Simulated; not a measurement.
# W3O: rattled cells

The task, for W3O: compute energies and forces of randomly disturbed cells.

Computed with an electronic-structure code (DFT PBE, scalar-relativistic, plane waves, PAW, unless a step's input says otherwise).

2 further runs of the same task are left out: 2 set aside as unsound or not needed. Runs told in other sessions of the task aren't counted.

## (1) The structure to begin with

Symmetry: Pm-3n, No. 223, cubic system. Conventional cell: a = 4.885 Å, b = 4.885 Å, c = 4.885 Å, α = 90.00°, β = 90.00°, γ = 90.00°. Around W (site symmetry -4m2) lie 2 W at 2.44 Å and 4 O at 2.73 Å. O (site symmetry m-3) has 12 W at 2.73 Å in its first shell of neighbours.

Coordinates:

```
CELL_PARAMETERS angstrom
4.88450 0.00000 0.00000
0.00000 4.88450 0.00000
0.00000 0.00000 4.88450
ATOMIC_POSITIONS crystal
W 0.50000 0.75000 0.00000
W 0.00000 0.50000 0.75000
W 0.25000 0.00000 0.50000
W 0.50000 0.25000 0.00000
W 0.00000 0.50000 0.25000
W 0.75000 0.00000 0.50000
O 0.50000 0.50000 0.50000
O 0.00000 0.00000 0.00000
```

It goes back to an entry of the Materials Project, which need not be the stable form.

This cell was relaxed beforehand with the same method: volume 14.57 Å³/atom, gap on the mesh none (metal).

## (2) Zero of energy

Reference values: F = -63432.0217 eV; pressure -0.01 GPa; largest force 0.000 eV/Å; gap on the mesh none (metal). It was computed beforehand with the settings of the runs below.

## (3) Next: rattled cells

All atoms are moved at random with no net shift, in some cells together with a random strain.

## (4) At rms move = 0.323 Å

Input file input.yaml:

```yaml
crystal:
  lattice:
    - [4.8384832384, -0.0227628671, -0.0524833425]
    - [-0.0227628671, 4.8391802936, -0.0125983259]
    - [-0.0524833425, -0.0125983259, 4.904806438]
  atoms:
    - { symbol: W, position: [0.4543783966, 0.7363472179, -0.0069877607] }
    - { symbol: W, position: [-0.0062675658, 0.4406516707, 0.8171507901] }
    - { symbol: W, position: [0.2718173468, -0.0076492633, 0.4808815382] }
    - { symbol: W, position: [0.4735609086, 0.3165228821, 0.009537679] }
    - { symbol: W, position: [0.0168149645, 0.5481544205, 0.2396572464] }
    - { symbol: W, position: [0.7770113651, -0.0067455763, 0.4708432195] }
    - { symbol: O, position: [0.5867925947, 0.4751970272, 0.4786831015] }
    - { symbol: O, position: [-0.0741080104, -0.0024783789, 0.0102341859] }
basis:
  ecutwfc: 420
kpoints:
  mp_grid: { grid: [8, 8, 8] }
hamiltonian:
  xc: pbe
scf:
  occupations: { method: gaussian, width: 0.15 }
output:
  forces: true
  stress: true
  eigenvalues: true
```

Started as:

```bash
$ dft run input.yaml --threads 2 --pin off --max-ram 5120MiB --backend cpu --events-out ev --progress --plain --runs-dir out
```

Log, cut to the lines that bear on the results:

```text
Warning: RAYON_NUM_THREADS=2 ignored (pool sized by the plan → 2); use --threads N
[...]
Pseudopotentials: kind: paw
Pseudopotential: W, paw, valence charge 14, recommended cutoff 420 eV (normal), W.paw
Pseudopotential: O, paw, valence charge 6, recommended cutoff 420 eV (normal), O.paw
Functional definition: PBE
[...]
Crystal: 8 atoms, lattice volume = 114.826 Å³
Basis set: ecut = 420 eV, 2239 PW (Γ), exchange–correlation on 72×72×72 points (8 copies of the dense FFT grid, shifted against one another)
Bands: 58, of which v1, the nominal top of the filled ones, is band 48 counted from 1 (47 counted from 0)
Symmetry: 1 space group operations
Space group: P1 (ITA 1), of the structure as read, at distance tolerance 4.9e-5 Å
k-points: 260 of 512 (time reversal used)
[...]
SCF iter   1: F=—  HF=-63428.644726 eV  |F-HF|=—  |Δ(HF+E_count)|=         —  Δρ=1.43e-2  dr2=3.00e-1  ethr=1.77e-3  ⟨swp⟩=4.5  Hψ=56687  notcnv=0
[...]
SCF iter   7: F=-63428.595224 eV  HF=-63428.595224 eV  |F-HF|=3.82e-9  |Δ(HF+E_count)|=   3.76e-9  Δρ=2.87e-6  dr2=1.15e-8  ethr=1.04e-10  ⟨swp⟩=9.6  Hψ=57470  notcnv=0
[...]
SCF converged after 7 iterations
Free energy (F): -63428.595224 eV
[...]
E sigma→0 (E₀):  -63428.559628 eV
Entropy (-TS):   -0.071192 eV (-8.899 meV/atom)
Fermi energy:    19.565616 eV
[...]
--- Forces (eV/Å), atoms counted from 1 ---
  atom   1  W      1.28613648    13.05356421    -1.59893604
  atom   2  W     -1.47073102    -0.88197320    -9.84535805
  atom   3  W      0.17858004     0.83460940     0.89051618
  atom   4  W      1.93175605   -12.94821824     1.58793620
  atom   5  W     -1.28844937    -0.74860632     8.85222622
  atom   6  W     -0.43726450     0.69228671     0.04320887
  atom   7  O      1.39514217    -0.56061601    -0.14622113
  atom   8  O     -1.59521922     0.55898809     0.21666156
[...]
--- Stress (GPa, compression-positive) ---
       17.929697      -1.967615       1.929157
       -1.967615      36.335821       8.368457
        1.929157       8.368457      21.654817
  P = ⅓ Tr σ = 25.3068 GPa (253.068 kbar)
--- Band table (eV; the first three rows and the last of 260) ---
[...]
```

Run time: 2.1 min. Hardware: 2 threads of Intel Xeon at 2.50GHz (Skylake/Cascade Lake), shared host; peak memory 1.3 GiB.

## (5) Point rms move = 0.174 Å

Input file input.yaml:

```yaml
crystal:
  lattice:
    - [4.8845028706, 0.0, 0.0]
    - [0.0, 4.8845028706, 0.0]
    - [0.0, 0.0, 4.8845028706]
  atoms:
    - { symbol: W, position: [0.5150414715, 0.7419304869, 0.0194747542] }
    - { symbol: W, position: [0.0129157641, 0.4886140803, 0.7579113032] }
    - { symbol: W, position: [0.2131061937, 0.0030595289, 0.4881134509] }
    - { symbol: W, position: [0.5275807817, 0.2305544918, -0.0262669057] }
    - { symbol: W, position: [0.0097869678, 0.4936076551, 0.2107245946] }
    - { symbol: W, position: [0.7581703243, 0.0003549646, 0.5075343797] }
    - { symbol: O, position: [0.4959407352, 0.5095457225, 0.5003506135] }
    - { symbol: O, position: [-0.0325422383, 0.0323330699, 0.0421578096] }
basis:
  ecutwfc: 420
kpoints:
  mp_grid: { grid: [8, 8, 8] }
hamiltonian:
  xc: pbe
scf:
  occupations: { method: gaussian, width: 0.15 }
output:
  forces: true
  stress: true
  eigenvalues: true
```

Started as:

```bash
$ dft run input.yaml --threads 2 --pin off --max-ram 5120MiB --backend cpu --events-out ev --progress --plain --runs-dir out
```

Log, cut to the lines that bear on the results:

```text
Warning: RAYON_NUM_THREADS=2 ignored (pool sized by the plan → 2); use --threads N
[...]
[... 4 set-up lines as earlier in the session ...]
[...]
Crystal: 8 atoms, lattice volume = 116.536 Å³
Basis set: ecut = 420 eV, 2301 PW (Γ), exchange–correlation on 72×72×72 points (8 copies of the dense FFT grid, shifted against one another)
Bands: 58, of which v1, the nominal top of the filled ones, is band 48 counted from 1 (47 counted from 0)
[... 2 set-up lines as earlier in the session ...]
k-points: 260 of 512 (time reversal used)
[...]
SCF iter   1: F=—  HF=-63431.343884 eV  |F-HF|=—  |Δ(HF+E_count)|=         —  Δρ=1.34e-2  dr2=1.88e-1  ethr=1.77e-3  ⟨swp⟩=4.3  Hψ=56159  notcnv=0
[...]
SCF converged after 7 iterations
Free energy (F): -63431.310270 eV
[...]
E sigma→0 (E₀):  -63431.270655 eV
Entropy (-TS):   -0.079229 eV (-9.904 meV/atom)
Fermi energy:    19.292084 eV
[...]
--- Forces (eV/Å), atoms counted from 1 ---
  atom   1  W     -0.28968121    -0.62230591     0.11932806
  atom   2  W      0.58041194     0.63486871    -5.00377477
  atom   3  W      4.62323743    -0.40481944    -0.38015098
  atom   4  W      0.02334552     0.45737347     0.00249890
  atom   5  W      0.28752878    -0.13819957     4.66992780
  atom   6  W     -4.32930326    -0.72406882    -0.23655843
  atom   7  O     -0.29199323     0.25184460    -0.10574827
  atom   8  O     -0.60354818     0.54533170     0.93450024
[...]
--- Stress (GPa, compression-positive) ---
        5.779464       0.720909      -2.252642
        0.720909       4.365637       1.714564
       -2.252642       1.714563      11.284590
  P = ⅓ Tr σ = 7.1432 GPa (71.432 kbar)
--- Band table (eV; the first three rows and the last of 260) ---
[...]
```

Wall time 2.1 min (2 threads of Intel Xeon at 2.50GHz (Skylake/Cascade Lake), shared host); peak memory 1.3 GiB.

## (6) The scan collected

Collected from the runs (energy zero: the undisturbed cell):

```tsv
rms move (Å)	ΔE (meV/atom)	largest force (eV/Å)	shortest distance (Å)	pressure (GPa)
0.000	0.0	0.00	2.44	0.0
0.174	88.9	5.08	2.21	7.1
0.323	428.3	13.21	2.04	25.3
```

## (7) What came out

| quantity | value |
| --- | --- |
| costliest cell | 428.3 meV/atom at an rms move of 0.323 Å |

What this shows: The cost runs from 88.9 to 428.3 meV/atom. Energy over the square of the rms move lies between 2.9 and 4.1 eV/Å² per atom; a harmonic solid under isotropic random moves would keep it roughly constant, while strain and close contacts change it. The runs treat W without spin-orbit coupling. Spin polarisation is off in the runs that give these values; a magnetic solution could lie lower.
